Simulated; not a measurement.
**F2HInS: one molecule under many settings**

Aim: run F2HInS under a spread of inputs, and see what each costs and gives.

Program: an electronic-structure code, Gaussian basis. Level of theory: the settings change from run to run. These are calculated values, not measurements.

## 1. The geometry

The geometry comes from an earlier relaxation with PBE0-D4 in a triple-zeta def2 set; it is a stationary point. In takes a core potential in def2 sets; no spin-orbit term is included.

SMILES `[F][In]([F])[SH]`, 5 atoms, charge 0, spin multiplicity 1.

Atoms are counted from 1 here; the program's logs count them from 0.

Bond lengths: F1–In2 1.934 Å, In2–F3 1.929 Å, In2–S4 2.341 Å, S4–H5 1.346 Å. Angles: F1–In2–F3 112.0°, F1–In2–S4 123.0°, F3–In2–S4 125.0°, In2–S4–H5 91.7°.

## 2. RPBE/STO-3G

Options: D3(BJ) with three-body dispersion, the search for lower states set to light.

The input, in.yaml:

```yaml
crystal:
  periodic: [false, false, false]
  atoms:
    - {symbol: F, position_ang: [-0.708491, -1.365438, 1.376416]}
    - {symbol: In, position_ang: [0.431904, -0.375081, 0.168715]}
    - {symbol: F, position_ang: [2.242133, -1.042414, 0.173969]}
    - {symbol: S, position_ang: [-0.335416, 1.415990, -1.128087]}
    - {symbol: H, position_ang: [-1.580330, 1.293142, -0.632413]}
basis:
  gaussian: {orbitals: STO-3G}
hamiltonian: {xc: {name: RPBE}, dispersion: d3bjatm}
scf: {lower_state_search: light}
output: {forces: true}
```

Run with:

```bash
$ dft run in.yaml --threads 4 --pin off --events-out ev --progress --plain --max-ram 10444MiB
```

The program printed:

```text
Functional definition: RPBE
  name "RPBE"
  cite "Hammer, Hansen & Nørskov, Phys. Rev. B 59, 7413 (1999) doi:10.1103/PhysRevB.59.7413"
  cite "Perdew, Burke & Ernzerhof, Phys. Rev. Lett. 77, 3865 (1996) doi:10.1103/PhysRevLett.77.3865"
  parameter kappa = 0.804
  parameter beta = 0.06672455060314922
  exchange = rpbe_x(kappa = kappa, mu = beta*pi^2/3)
  correlation = pbe_c(beta = beta)
624 factors; integrals over basis functions are off by at most 3.8e-5 eV
mean field evaluation 1: about -170768.9839 eV, gradient 3.1e1 eV
mean field evaluation 2: about -170737.7874 eV, gradient 1.0e2 eV
mean field evaluation 4: about -170772.8701 eV, gradient 9.0e0 eV
mean field evaluation 8: about -170773.2663 eV, gradient 3.1e-1 eV
mean field evaluation 16: about -170773.2019 eV, gradient 1.0e-5 eV
mean field -170773.20193196 eV, -6275.7994167656 hartree, gradient 1.0e-5 eV, S^2 0.000000; 0 other end points of the search recorded, 0 dependent functions left out
the calculation of the forces begins
reference -170773.20194939 eV, -6275.7994174063 hartree; 42, 42 occupied and 5, 5 virtual orbitals, 624 factors
Total energy: -170774.01565446 eV, -6275.8293205160 hartree
Atom 0 at    -0.708491    -1.365438     1.376416 Å, force     0.567293     0.407033    -0.527302 eV/Å
Atom 1 at     0.431904    -0.375081     0.168715 Å, force    -0.058107     0.150786    -0.111132 eV/Å
Atom 2 at     2.242133    -1.042414     0.173969 Å, force    -0.849627     0.272644     0.032355 eV/Å
Atom 3 at    -0.335416     1.415990    -1.128087 Å, force     1.134872    -0.793582     0.325374 eV/Å
Atom 4 at    -1.580330     1.293142    -0.632413 Å, force    -0.794431    -0.036881     0.280706 eV/Å
Dipole moment:    -0.117365     0.011904     0.026560 e Å
```

Wall time 0.5 s (4 threads of Arm Neoverse V2, shared host).

Largest force 1.423 eV/Å, dipole 0.58 D.

## 3. wB97X/def2-mTZVP

Options: multiplicity 3, restricted open-shell orbitals, density fitting with def2-universal-jkfit.

Edit in.yaml of step 2 so:

```diff
@@ -9,5 +9,5 @@
 basis:
-  gaussian: {orbitals: STO-3G}
-hamiltonian: {xc: {name: RPBE}, dispersion: d3bjatm}
-scf: {lower_state_search: light}
+  gaussian: {orbitals: def2-mTZVP, fitting: {mean_field: def2-universal-jkfit}}
+magnetization: {spin_polarized: false, initial_magnetization: 2}
+hamiltonian: {xc: {name: wB97X}}
 output: {forces: true}
```

Launched as before.

The program printed:

```text
Functional definition: wB97X
  name "wB97X"
  cite "Chai & Head-Gordon, J. Chem. Phys. 128, 084106 (2008) doi:10.1063/1.2834918"
  cite "Becke, J. Chem. Phys. 107, 8554 (1997) doi:10.1063/1.475007"
  parameter omega = 0.3/bohr
  parameter cx = 0.157706
  parameter cx1 = 0.726479
  parameter cx2 = 1.04760
  parameter cx3 = -5.70635
  parameter cx4 = 13.2794
  parameter css1 = -4.33879
  parameter css2 = 18.2308
  parameter css3 = -31.7430
  parameter css4 = 17.2901
  parameter cos1 = 2.37031
  parameter cos2 = -11.3995
  parameter cos3 = 6.58405
  parameter cos4 = -3.78132
  # The coefficients of nought are those of the uniform gas.
  exchange = spin_sum(e_x_unif_sr(omega)*poly(b97_u_x, 1 - cx, cx1, cx2, cx3, cx4)) + cx*exact_x_sr(omega)
      + exact_x_lr(omega)
  correlation = spin_sum(e_c_pw_same_spin*poly(b97_u_same, 1, css1, css2, css3, css4))
      + integral(e_c_pw_opposite_spin*poly(b97_u_opposite, 1, cos1, cos2, cos3, cos4))
518 factors; integrals over basis functions are off by at most 1.6e0 eV
518 factors; integrals over basis functions are off by at most 9.9e-6 eV
mean field evaluation 1: about -21452.0839 eV, gradient 6.2e1 eV
mean field evaluation 2: about -21452.0745 eV, gradient 6.2e1 eV
mean field evaluation 4: about -21458.5531 eV, gradient 1.5e1 eV
mean field evaluation 8: about -21459.3028 eV, gradient 1.6e-1 eV
mean field evaluation 16: about -21459.3032 eV, gradient 1.2e-4 eV
mean field evaluation 32: about -21338.4100 eV, gradient 2.5e2 eV
mean field evaluation 64: about -21456.4189 eV, gradient 1.4e0 eV
mean field -21459.30320665 eV, -788.6148472061 hartree, gradient 4.8e-6 eV, S^2 2.000000; 3 other end points of the search recorded, 0 dependent functions left out
the calculation of the forces begins
reference -21459.30316894 eV, -788.6148458203 hartree; 29, 27 occupied and 70, 72 virtual orbitals, 518 factors
Total energy: -21459.30316894 eV, -788.6148458203 hartree
Atom 0 at    -0.708491    -1.365438     1.376416 Å, force    -1.183832    -0.825837     1.080176 eV/Å
Atom 1 at     0.431904    -0.375081     0.168715 Å, force     1.285968    -2.731353     1.941001 eV/Å
Atom 2 at     2.242133    -1.042414     0.173969 Å, force     1.698976    -0.518250    -0.087763 eV/Å
Atom 3 at    -0.335416     1.415990    -1.128087 Å, force    -1.610209     4.043072    -2.965464 eV/Å
Atom 4 at    -1.580330     1.293142    -0.632413 Å, force    -0.190903     0.032369     0.032050 eV/Å
Dipole moment:    -0.689440     1.185312    -0.801266 e Å
```

Wall time 9.5 s (4 threads of Arm Neoverse V2, shared host); peak memory 0.45 GiB.

Largest force 5.266 eV/Å, dipole 7.63 D.

## 4. r2SCANh/ANO-RCC-VTZP

Edit in.yaml of step 3 so:

```diff
@@ -9,5 +9,4 @@
 basis:
-  gaussian: {orbitals: def2-mTZVP, fitting: {mean_field: def2-universal-jkfit}}
-magnetization: {spin_polarized: false, initial_magnetization: 2}
-hamiltonian: {xc: {name: wB97X}}
+  gaussian: {orbitals: ANO-RCC-VTZP}
+hamiltonian: {xc: {name: r2SCANh}}
 output: {forces: true}
```

Same command.

The program printed:

```text
Functional definition: r2SCANh
  name "r2SCANh"
  cite "Bursch, Neugebauer, Ehlert & Grimme, J. Chem. Phys. 156, 134105 (2022) doi:10.1063/5.0086040"
  cite "Furness, Kaplan, Ning, Perdew & Sun, J. Phys. Chem. Lett. 11, 8208 (2020) doi:10.1021/acs.jpclett.0c02405"
  cite "Furness, Kaplan, Ning, Perdew & Sun, J. Phys. Chem. Lett. 11, 9248 (2020) doi:10.1021/acs.jpclett.0c03077"
  parent r2scan
  parameter a = 0.1
  parameter k0 = 0.174
  parameter k1 = 0.065
  parameter a1 = 4.9479
  exchange = (1 - a)*r2scan_x(k0 = k0, k1 = k1, a1 = a1) + a*exact_x
  correlation = r2scan_c
1493 factors; their error is unknown
mean field evaluation 1: about -176344.1741 eV, gradient 6.1e1 eV
mean field evaluation 2: about -176314.7476 eV, gradient 1.5e2 eV
mean field evaluation 4: about -176349.9375 eV, gradient 7.7e0 eV
mean field evaluation 8: about -176350.0906 eV, gradient 4.7e-2 eV
mean field evaluation 16: about -176350.1463 eV, gradient 4.6e-5 eV
mean field -176350.14630394 eV, -6480.7483422474 hartree, gradient 1.4e-5 eV, S^2 0.000000; 0 other end points of the search recorded, 0 dependent functions left out
the calculation of the forces begins
reference -176350.14632715 eV, -6480.7483431003 hartree; 42, 42 occupied and 134, 134 virtual orbitals, 1493 factors
Total energy: -176350.14632715 eV, -6480.7483431003 hartree
Relativity: scalar
Atom 0 at    -0.708491    -1.365438     1.376416 Å, force     0.040220     0.026148    -0.035086 eV/Å
Atom 1 at     0.431904    -0.375081     0.168715 Å, force     0.016348    -0.070333     0.055307 eV/Å
Atom 2 at     2.242133    -1.042414     0.173969 Å, force    -0.056774     0.016315     0.003785 eV/Å
Atom 3 at    -0.335416     1.415990    -1.128087 Å, force    -0.030894     0.040945    -0.025502 eV/Å
Atom 4 at    -1.580330     1.293142    -0.632413 Å, force     0.031101    -0.013074     0.001495 eV/Å
Dipole moment:    -0.308162     0.438621    -0.279920 e Å
```

It took 8.5 s on 4 threads of Arm Neoverse V2, shared host; peak memory 0.7 GiB.

Largest force 0.091 eV/Å, dipole 2.90 D.

## 5. revPBE/x2c-TZVPPall

Options: charge +1, multiplicity 2, atoms shaken by 0.15 Å, D4 dispersion.

The input, in.yaml:

```yaml
crystal:
  periodic: [false, false, false]
  atoms:
    - {symbol: F, position_ang: [-0.768511, -1.368561, 1.421626]}
    - {symbol: In, position_ang: [0.388018, -0.255056, 0.120963]}
    - {symbol: F, position_ang: [2.379641, -1.453791, 0.094513]}
    - {symbol: S, position_ang: [-0.063734, 1.436646, -1.081124]}
    - {symbol: H, position_ang: [-1.710295, 1.135362, -0.539116]}
basis:
  gaussian: {orbitals: x2c-TZVPPall}
total_charge: 1
magnetization: {spin_polarized: true, initial_magnetization: 1}
hamiltonian: {xc: {name: revPBE}, dispersion: d4}
```

Same command.

The program printed:

```text
Functional definition: revPBE
  name "revPBE"
  cite "Zhang & Yang, Phys. Rev. Lett. 80, 890 (1998) doi:10.1103/PhysRevLett.80.890"
  cite "Perdew, Burke & Ernzerhof, Phys. Rev. Lett. 77, 3865 (1996) doi:10.1103/PhysRevLett.77.3865"
  parameter kappa = 1.245
  parameter beta = 0.06672455060314922
  exchange = pbe_x(kappa = kappa, mu = beta*pi^2/3)
  correlation = pbe_c(beta = beta)
1216 factors; their error is unknown
mean field evaluation 1: about -176312.4136 eV, gradient 8.3e1 eV
mean field evaluation 2: about -175654.1007 eV, gradient 2.6e2 eV
mean field evaluation 4: about -176317.1090 eV, gradient 5.9e1 eV
mean field evaluation 8: about -176331.9952 eV, gradient 2.4e1 eV
mean field evaluation 16: about -176335.6106 eV, gradient 7.8e-1 eV
mean field evaluation 32: about -176335.6070 eV, gradient 1.3e-4 eV
mean field evaluation 64: about -176335.3946 eV, gradient 6.4e0 eV
mean field evaluation 96: about -176335.6035 eV, gradient 2.0e-2 eV
mean field -176335.60703049 eV, -6480.2140338030 hartree, gradient 2.7e-6 eV, S^2 0.754270; 10 other end points of the search recorded, 0 dependent functions left out
reference -176335.60707603 eV, -6480.2140354768 hartree; 42, 41 occupied and 136, 137 virtual orbitals, 1216 factors
Total energy: -176335.82099200 eV, -6480.2218967438 hartree
Relativity: scalar
```

It took 17 s on 4 threads of Arm Neoverse V2, shared host; peak memory 0.48 GiB.

⟨S²⟩ 0.754.

## 6. HF/def2-mTZVPP

Options: finite nuclei.

The input, in.yaml:

```yaml
crystal:
  periodic: [false, false, false]
  atoms:
    - {symbol: F, position_ang: [-0.708491, -1.365438, 1.376416]}
    - {symbol: In, position_ang: [0.431904, -0.375081, 0.168715]}
    - {symbol: F, position_ang: [2.242133, -1.042414, 0.173969]}
    - {symbol: S, position_ang: [-0.335416, 1.415990, -1.128087]}
    - {symbol: H, position_ang: [-1.580330, 1.293142, -0.632413]}
basis:
  gaussian: {orbitals: def2-mTZVPP, nuclear_model: gaussian}
hamiltonian: {xc: {name: HF}}
```

Launched as before.

The program printed:

```text
Functional definition: HF
  name "HF"
  cite "Fock, Z. Phys. 61, 126 (1930) doi:10.1007/BF01340294"
  parent pbe
  exchange = exact_x
  correlation = 0
1263 factors; their error is unknown
mean field evaluation 1: about -21394.2187 eV, gradient 4.7e1 eV
mean field evaluation 2: about -21396.2827 eV, gradient 3.8e1 eV
mean field evaluation 4: about -21398.1067 eV, gradient 6.9e-1 eV
mean field evaluation 8: about -21398.6511 eV, gradient 8.2e-1 eV
mean field -21398.65143268 eV, -786.3859356241 hartree, gradient 3.3e-5 eV, S^2 0.000000; 0 other end points of the search recorded, 0 dependent functions left out
reference -21398.65143268 eV, -786.3859356241 hartree; 28, 28 occupied and 88, 88 virtual orbitals, 1263 factors
Total energy: -21398.65143268 eV, -786.3859356241 hartree
```

Run time: 0.35 s. Hardware: 4 threads of Arm Neoverse V2, shared host.

(Part 1 of 2 ends here.)
